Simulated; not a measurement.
This run on PPt needs a look.

input.yaml

```yaml
crystal:
  lattice:
    - [3.7430278549, 0.0, 0.0]
    - [-1.8715139275, 3.2415572094, 0.0]
    - [0.0, 0.0, 6.353743]
  atoms:
    - { symbol: Pt, position: [0.3333333333, 0.6666666667, 0.371899] }
    - { symbol: Pt, position: [0.6666666667, 0.3333333333, 0.871899] }
    - { symbol: P, position: [0.3333333333, 0.6666666667, 0.003103] }
    - { symbol: P, position: [0.6666666667, 0.3333333333, 0.503103] }
hamiltonian:
  xc: pbe
  pseudopotentials: { kind: paw }
kpoints:
  mp_grid: { grid: [1, 1, 1] }
scf:
  occupations: { method: fermi_dirac, width: 0.05 }
  max_iter: 50
output:
  forces: true
  stress: true
  eigenvalues: true
```

Potentials or basis: built-in PAW.

Command:

```sh
$ dft run input.yaml --threads 2 --pin off --max-ram 5632MiB --backend cpu --events-out ev --progress --plain --runs-dir out
```

Output:

```text
Warning: RAYON_NUM_THREADS=2 ignored (pool sized by the plan → 2); use --threads N
Engine: dft, aarch64-unknown-linux-gnu
Pseudopotentials: kind: paw
Pseudopotential: Pt, paw, valence charge 18, recommended cutoff 420 eV (normal), Pt.paw
Pseudopotential: P, paw, valence charge 5, recommended cutoff 420 eV (normal), P.paw
Functional definition: PBE
  parameter kappa = 0.804
  parameter beta = 0.06672455060314922
  exchange = pbe_x(kappa = kappa, mu = beta*pi^2/3)
  correlation = pbe_c(beta = beta)
Crystal: 4 atoms, lattice volume = 77.091 Å³
Basis set: ecut = 420 eV, 1521 PW (Γ), exchange–correlation on 54×54×90 points (8 copies of the dense FFT grid, shifted against one another)
Bands: 28, of which v1, the nominal top of the filled ones, is band 23 counted from 1 (22 counted from 0)
Symmetry: 12 space group operations
Space group: P63mc (ITA 186), of the structure as read, at distance tolerance 4.3e-5 Å
k-points: 1
Non-local potential: Pt, projectors of the file, l = 0: 3, l = 1: 2, l = 2: 2, l = 3: 1
Non-local potential: P, projectors of the file, l = 0: 2, l = 1: 2, l = 2: 2
PAW form: soft (Blöchl's): semilocal exchange-correlation on the pseudo side does not see the compensation charge
PAW one-centre angular grid: Pt, 590 points (default); XC on 64 Gauss nodes
PAW one-centre angular grid: P, 110 points (default); XC on 64 Gauss nodes
Initial density: superposition of atomic densities (neutral atoms: chi_scale 0, normalization atom), corrected by the library's trained network
Initial wavefunctions: pseudopotential atomic-orbital guess
[... 18 lines left out ...]
Fermi energy:    15.160969 eV
--- Per-component energies (eV) ---
  E_band       = -601.706228
  E_kinetic    = 1431.597327
  E_local      = -4969.363086  (includes V_loc(G=0)·N_el)
  E_nonlocal   = 464.442251
  E_hartree    = 1896.950592
  E_xc         = -649.257370
  E_vxc        = -730.431489  (∫ρ·V_xc dr)
  E_paw        = -20046.429468  (= ΣΔE_a)
  E_vpaw       = -591.846778  (= ΣTr[D̂ρ^β])
  E_aug_tail   = 0.000383  (compensation charges beyond the density's cutoff)
  E_ewald      = -4681.787314
  E_smearing   = -0.000106  (= −TS)
  E_closure    = -0.000000  (closes the sum)
  Σ components = -26553.846792   (vs F -26553.846792, Δ=0.00e0)
--- Forces (eV/Å), atoms counted from 1 ---
  atom   1  Pt     0.00000000    -0.00000000    -7.69843097
  atom   2  Pt    -0.00000000    -0.00000000    -7.69843097
  atom   3  P     -0.00000000     0.00000000     7.69849465
  atom   4  P      0.00000000     0.00000000     7.69849465
  max |Σ_I F_I| component: 1.27e-4 eV/Å
--- Stress (GPa, compression-positive) ---
       12.516725       0.000000      -0.000000
        0.000000      12.516725      -0.000000
       -0.000000      -0.000000     -12.672988
  P = ⅓ Tr σ = 4.1202 GPa (41.202 kbar)
[... 3 lines left out ...]
```

Task: Diagnose the run.

Result: The run converged. The input holds a flaw that was put in on purpose: one k-point for a small cell (kpoints.mp_grid.grid = 1 × 1 × 1). The program doesn't stop on it, so the numbers can't be trusted though the run ends normally.

The run behind this (4 atoms in its input) needed 0.36 s (wall time) on 2 threads of Arm Neoverse V2, with a peak memory of 0.28 GiB. The host was shared, and the program was a development build.
